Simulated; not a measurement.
# Si: a line through a two-coordinate scan, part 2 of 2

Aim: follow the energy of Si (I4/mmm, No. 139; 8 atoms in the cell) along one coordinate, amplitude of mode 4 (121 cm⁻¹), with the other held at amplitude of mode 7 (135 cm⁻¹) = −0.113 Å.

DFT PBEsol, scalar-relativistic, plane waves, PAW. Earlier steps stand in the parts before.

## 6. The run at (−0.177 Å, −0.113 Å)

Contents of input.yaml:

```yaml
crystal:
  lattice:
    - [0.0, 0.0, 3.8373624245]
    - [3.3221878745, -3.3221878745, -1.9186812122]
    - [6.644375749, 6.644375749, 0.0]
  atoms:
    - { symbol: Si, position: [-0.0331837935, 0.0, 0.1787304307] }
    - { symbol: Si, position: [0.4741849357, 0.0, 0.6787304307] }
    - { symbol: Si, position: [0.4741849357, 0.0, 0.3212695693] }
    - { symbol: Si, position: [-0.0331837935, 0.0, 0.8212695693] }
    - { symbol: Si, position: [0.8046956852, 0.6425391386, 0.0] }
    - { symbol: Si, position: [0.3968423112, 0.6425391386, 0.5] }
    - { symbol: Si, position: [0.1621565466, 0.3574608614, 0.0] }
    - { symbol: Si, position: [0.7543031726, 0.3574608614, 0.5] }
basis:
  ecutwfc: 420
kpoints:
  mp_grid: { grid: [10, 10, 4] }
hamiltonian:
  xc: pbesol
  pseudopotentials: { kind: paw, paw: { folder: soft_1 } }
scf:
  occupations: { method: gaussian, width: 0.03 }
output:
  forces: true
  stress: true
  eigenvalues: true
```

Started as:

```sh
$ dft run input.yaml --threads 2 --pin off --max-ram 4096MiB --backend cpu --events-out ev --progress --plain --runs-dir out
```

What it wrote, shortened:

```text
[...]
SCF converged after 8 iterations
Free energy (F): -4970.866362 eV
[...]
E sigma→0 (E₀):  -4970.866230 eV
Entropy (-TS):   -0.000264 eV (-0.033 meV/atom)
Fermi energy:    5.875745 eV
[...]
--- Forces (eV/Å), atoms counted from 1 ---
  atom   1  Si    -0.03641540    -0.03641540     0.25391015
  atom   2  Si    -0.20299995    -0.20299995     0.25062194
  atom   3  Si     0.20299995     0.20299995     0.25062194
  atom   4  Si     0.03641540     0.03641540     0.25391015
  atom   5  Si     0.00657254    -0.00657254     0.04390544
  atom   6  Si     0.21023465    -0.21023465    -0.54843435
  atom   7  Si    -0.00657254     0.00657254     0.04390544
  atom   8  Si    -0.21023465     0.21023465    -0.54843435
[...]
--- Stress (GPa, compression-positive) ---
       -0.773338       0.063931      -0.000000
        0.063931      -0.773338       0.000000
       -0.000000       0.000000      -0.394740
  P = ⅓ Tr σ = -0.6471 GPa (-6.471 kbar)
--- Band table (eV; the first three rows and the last of 93) ---
  k-point 0: bands = ["-6.2761", "-5.2543", "-4.3430", "-2.0479", "0.2464", "0.2531", "0.4837", "0.8985", "2.0473", "2.9675", "3.8059", "3.8864", "4.1782", "4.3010", "4.3254", "5.3422", "6.9535", "7.3086", "7.3119", "7.5211", "7.6542", "7.7425", "8.0359"]
[...]
```

It took 31 s on 2 threads of Arm Neoverse N1, shared host; peak memory 0.55 GiB.

On the map this point reads 0.21 eV.

## 7. Grid point (−0.088 Å, −0.113 Å)

Contents of input.yaml:

```yaml
crystal:
  lattice:
    - [0.0, 0.0, 3.8373624245]
    - [3.3221878745, -3.3221878745, -1.9186812122]
    - [6.644375749, 6.644375749, 0.0]
  atoms:
    - { symbol: Si, position: [-0.0313416112, 0.0, 0.1787304307] }
    - { symbol: Si, position: [0.4723427534, 0.0, 0.6787304307] }
    - { symbol: Si, position: [0.4723427534, 0.0, 0.3212695693] }
    - { symbol: Si, position: [-0.0313416112, 0.0, 0.8212695693] }
    - { symbol: Si, position: [0.8277323417, 0.6425391386, 0.0] }
    - { symbol: Si, position: [0.3738056547, 0.6425391386, 0.5] }
    - { symbol: Si, position: [0.1851932031, 0.3574608614, 0.0] }
    - { symbol: Si, position: [0.7312665161, 0.3574608614, 0.5] }
basis:
  ecutwfc: 420
kpoints:
  mp_grid: { grid: [10, 10, 4] }
hamiltonian:
  xc: pbesol
  pseudopotentials: { kind: paw, paw: { folder: soft_1 } }
scf:
  occupations: { method: gaussian, width: 0.03 }
output:
  forces: true
  stress: true
  eigenvalues: true
```

Started as:

```sh
$ dft run input.yaml --threads 2 --pin off --max-ram 4096MiB --backend cpu --events-out ev --progress --plain --runs-dir out
```

What it wrote, shortened:

```text
[...]
SCF converged after 8 iterations
Free energy (F): -4970.945381 eV
[...]
E sigma→0 (E₀):  -4970.945361 eV
Entropy (-TS):   -0.000040 eV (-0.005 meV/atom)
Fermi energy:    5.901643 eV
[...]
--- Forces (eV/Å), atoms counted from 1 ---
  atom   1  Si    -0.04522420    -0.04522420     0.24197554
  atom   2  Si    -0.13109136    -0.13109136     0.24054848
  atom   3  Si     0.13109136     0.13109136     0.24054848
  atom   4  Si     0.04522420     0.04522420     0.24197554
  atom   5  Si     0.03314349    -0.03314349    -0.09192109
  atom   6  Si     0.13766825    -0.13766825    -0.39060269
  atom   7  Si    -0.03314349     0.03314349    -0.09192109
  atom   8  Si    -0.13766825     0.13766825    -0.39060269
[...]
--- Stress (GPa, compression-positive) ---
       -0.639783       0.017508      -0.000000
        0.017508      -0.639783       0.000000
       -0.000000       0.000000      -0.248886
  P = ⅓ Tr σ = -0.5095 GPa (-5.095 kbar)
--- Band table (eV; the first three rows and the last of 93) ---
  k-point 0: bands = ["-6.2796", "-5.2597", "-4.3436", "-2.0441", "0.2385", "0.2403", "0.4759", "0.8832", "2.0335", "2.9603", "3.7979", "3.8924", "4.1775", "4.3087", "4.3151", "5.3138", "7.0892", "7.3246", "7.3255", "7.3853", "7.6415", "7.7273", "8.0543"]
[...]
```

It took 31 s on 2 threads of Arm Neoverse N1, shared host; peak memory 0.55 GiB.

That is 0.13 eV from the zero.

## 8. Grid point (0.000 Å, −0.113 Å)

Contents of input.yaml:

```yaml
crystal:
  lattice:
    - [0.0, 0.0, 3.8373624245]
    - [3.3221878745, -3.3221878745, -1.9186812122]
    - [6.644375749, 6.644375749, 0.0]
  atoms:
    - { symbol: Si, position: [-0.0294994289, 0.0, 0.1787304307] }
    - { symbol: Si, position: [0.4705005711, 0.0, 0.6787304307] }
    - { symbol: Si, position: [0.4705005711, 0.0, 0.3212695693] }
    - { symbol: Si, position: [-0.0294994289, 0.0, 0.8212695693] }
    - { symbol: Si, position: [0.8507689982, 0.6425391386, 0.0] }
    - { symbol: Si, position: [0.3507689982, 0.6425391386, 0.5] }
    - { symbol: Si, position: [0.2082298596, 0.3574608614, 0.0] }
    - { symbol: Si, position: [0.7082298596, 0.3574608614, 0.5] }
basis:
  ecutwfc: 420
kpoints:
  mp_grid: { grid: [10, 10, 4] }
hamiltonian:
  xc: pbesol
  pseudopotentials: { kind: paw, paw: { folder: soft_1 } }
scf:
  occupations: { method: gaussian, width: 0.03 }
output:
  forces: true
  stress: true
  eigenvalues: true
```

Started as:

```sh
$ dft run input.yaml --threads 2 --pin off --max-ram 4096MiB --backend cpu --events-out ev --progress --plain --runs-dir out
```

What it wrote, shortened:

```text
[...]
SCF converged after 7 iterations
Free energy (F): -4970.971798 eV
[...]
E sigma→0 (E₀):  -4970.971794 eV
Entropy (-TS):   -0.000009 eV (-0.001 meV/atom)
Fermi energy:    5.906535 eV
[...]
--- Forces (eV/Å), atoms counted from 1 ---
  atom   1  Si    -0.07800162    -0.07800162     0.23694571
  atom   2  Si    -0.07800162    -0.07800162     0.23694571
  atom   3  Si     0.07800162     0.07800162     0.23694571
  atom   4  Si     0.07800162     0.07800162     0.23694571
  atom   5  Si     0.07797861    -0.07797861    -0.23694628
  atom   6  Si     0.07797861    -0.07797861    -0.23694628
  atom   7  Si    -0.07797861     0.07797861    -0.23694628
  atom   8  Si    -0.07797861     0.07797861    -0.23694628
[...]
--- Stress (GPa, compression-positive) ---
       -0.600232       0.000865      -0.000000
        0.000865      -0.600232       0.000000
       -0.000000       0.000000      -0.201983
  P = ⅓ Tr σ = -0.4675 GPa (-4.675 kbar)
--- Band table (eV; the first three rows and the last of 93) ---
  k-point 0: bands = ["-6.2809", "-5.2617", "-4.3440", "-2.0431", "0.2357", "0.2357", "0.4731", "0.8778", "2.0288", "2.9576", "3.7950", "3.8944", "4.1770", "4.3112", "4.3112", "5.3040", "7.1926", "7.2814", "7.3297", "7.3298", "7.6370", "7.7219", "8.0607"]
[...]
```

It took 29 s on 2 threads of Arm Neoverse N1, shared host; peak memory 0.55 GiB.

That is 0.10 eV from the zero.

## 9. Changing settings: dispersion d4, dr2_threshold 1.0e-06, ecutwfc left out

Changes to input.yaml since step 8:

```diff
@@ -14,4 +14,2 @@
     - { symbol: Si, position: [0.7082298596, 0.3574608614, 0.5] }
-basis:
-  ecutwfc: 420
 kpoints:
@@ -21,7 +19,9 @@
   pseudopotentials: { kind: paw, paw: { folder: soft_1 } }
+  dispersion: d4
 scf:
   occupations: { method: gaussian, width: 0.03 }
+  convergence: { dr2_threshold: 1.0e-06 }
 output:
   forces: true
+  eigenvalues: true
   stress: true
-  eigenvalues: true
```

Started as:

```sh
$ dft run input.yaml --threads 2 --pin off --max-ram 4096MiB --backend cpu --events-out ev --progress --plain --runs-dir out
```

What it wrote, shortened:

```text
Warning: <dir> the record states the generating functional pbe (its physics header spells it `PBE`), which answers neither for hamiltonian.xc's functional nor for the pbesol family's — results may be inconsistent (PPs are generated against a specific XC)
Warning: scf.convergence.dr2_threshold = 1e-6 eV is looser than this run's default, which is 1e-7 eV or tighter. The error in the forces grows as the threshold's square root, so leave the key out unless less accurate forces are enough
Warning: output.stress: scf.convergence.dr2_threshold = 1e-6 eV is looser than the 8e-10 eV advised for a printed stress (1e-10 eV for each atom of the cell: 8). What an SCF threshold leaves in a stress goes as its square root, and in the free energy as the threshold itself, and one [...]
Warning: RAYON_NUM_THREADS=2 ignored (pool sized by the plan → 2); use --threads N
[...]
Pseudopotentials: kind: paw
Pseudopotential: Si, paw, valence charge 4, recommended cutoff 420 eV (normal), <dir>
Functional definition: PBEsol
[...]
Crystal: 8 atoms, lattice volume = 169.411 Å³
Basis set: ecut = 420 eV, 3315 PW (Γ), exchange–correlation on 54×72×128 points (8 copies of the dense FFT grid, shifted against one another)
Bands: 24, of which v1, the nominal top of the filled ones, is band 16 counted from 1 (15 counted from 0)
Symmetry: 8 space group operations
Space group: I-42m (ITA 121), of the structure as read, at distance tolerance 5.5e-5 Å
k-points: 93 of 400 (time reversal used)
[...]
SCF iter   1: F=—  HF=-4973.397684 eV  |F-HF|=—  |Δ(HF+E_count)|=         —  Δρ=4.43e-2  dr2=3.28e0  ethr=3.10e-3  ⟨swp⟩=8.5  Hψ=14689  notcnv=0
[...]
SCF iter   7: F=-4972.409235 eV  HF=-4972.409235 eV  |F-HF|=2.87e-8  |Δ(HF+E_count)|=   1.69e-6  Δρ=3.77e-6  dr2=5.22e-8  ethr=3.12e-9  ⟨swp⟩=11.6  Hψ=11527  notcnv=0
[...]
SCF converged after 7 iterations
Free energy (F): -4972.409235 eV
[...]
E sigma→0 (E₀):  -4972.409231 eV
Entropy (-TS):   -0.000009 eV (-0.001 meV/atom)
Fermi energy:    5.906535 eV
[...]
--- Forces (eV/Å), atoms counted from 1 ---
  atom   1  Si    -0.07433939    -0.07433939     0.23647514
  atom   2  Si    -0.07433939    -0.07433939     0.23647514
  atom   3  Si     0.07433939     0.07433939     0.23647514
  atom   4  Si     0.07433939     0.07433939     0.23647514
  atom   5  Si     0.07431143    -0.07431143    -0.23647488
  atom   6  Si     0.07431143    -0.07431143    -0.23647488
  atom   7  Si    -0.07431143     0.07431143    -0.23647488
  atom   8  Si    -0.07431143     0.07431143    -0.23647488
[...]
--- Stress (GPa, compression-positive) ---
       -1.826531       0.000870      -0.000000
        0.000870      -1.826531       0.000000
       -0.000000       0.000000      -1.428164
  P = ⅓ Tr σ = -1.6937 GPa (-16.937 kbar)
--- Band table (eV; the first three rows and the last of 93) ---
[... band rows left out ...]
[...]
```

It took 30 s on 2 threads of Arm Neoverse N1, shared host; peak memory 0.55 GiB.

```tsv
run	ending	energy change	pressure (GPa)	gap (eV)	force (eV/Å)	cycles	time
step 8	converged	0	-0.5	0.11	0.26	7	29 s
variant	converged	-179.7 meV/atom (offset of the dispersion model)	-1.7	0.11	0.26	7	30 s
```

Changing the dispersion term and convergence setting moves the energy by -179.7 meV/atom, and the pressure goes from -0.5 to -1.7 GPa. The dispersion term adds attraction between atoms and pulls the pressure down.

## 10. The line in numbers

This closing draws on all 2 parts.

| amplitude of mode 4 (121 cm⁻¹), largest displacement (Å) | step | energy (eV) | slope (eV per Å) | pressure (GPa) | band gap on the k-mesh (eV) | largest force on an atom (eV/Å) |
| --- | --- | --- | --- | --- | --- | --- |
| −0.442 | 3 | 0.74 | −2.83 | −1.50 | 0.000 | 1.20 |
| −0.354 | 4 | 0.52 | −2.29 | −1.16 | 0.000 | 1.01 |
| −0.265 | 5 | 0.34 | −1.75 | −0.87 | 0.000 | 0.82 |
| −0.177 | 6 | 0.21 | −1.19 | −0.65 | 0.000 | 0.62 |
| −0.088 | 7 | 0.13 | −0.60 | −0.51 | 0.077 | 0.44 |
| 0.000 | 8 | 0.10 | 0.00 | −0.47 | 0.108 | 0.26 |
| 0.088 | – | 0.13 | 0.60 | −0.51 | 0.077 | 0.44 |
| 0.177 | – | 0.21 | 1.19 | −0.65 | 0.000 | 0.62 |
| 0.265 | – | 0.34 | 1.75 | −0.87 | 0.000 | 0.82 |
| 0.354 | – | 0.52 | 2.29 | −1.16 | 0.000 | 1.01 |
| 0.442 | – | 0.74 | 2.83 | −1.50 | 0.000 | 1.20 |

Energies count from the relaxed high-symmetry cell. Rows without a step come from runs not printed here or follow by symmetry. Slopes come from the forces (and the stress, where the cell changes), not from differences of energies.

```tsv
run	outcome
step 9, run with dispersion d4, dr2_threshold 1.0e-06, ecutwfc left out (against step 8)	-179.7 meV/atom; the pressure goes from -0.5 to -1.7 GPa
```

Of the points computed the energy is lowest at 0.000 Å, 0.10 eV from the zero. A fit to energies and slopes at the lowest point and its two neighbours puts the minimum at 0.0000 Å, with a curvature of about 6.8 eV per Å². The highest point computed, at −0.442 Å, lies 0.64 eV above the lowest. The gap on the mesh reads zero on part of the line; semilocal functionals close small gaps early. This is one cut through a surface in two coordinates; the map's lowest point lies off it. A rigid map gives upper bounds: relaxing the other coordinates can only lower a point. The gap on the mesh closes on part of the grid.
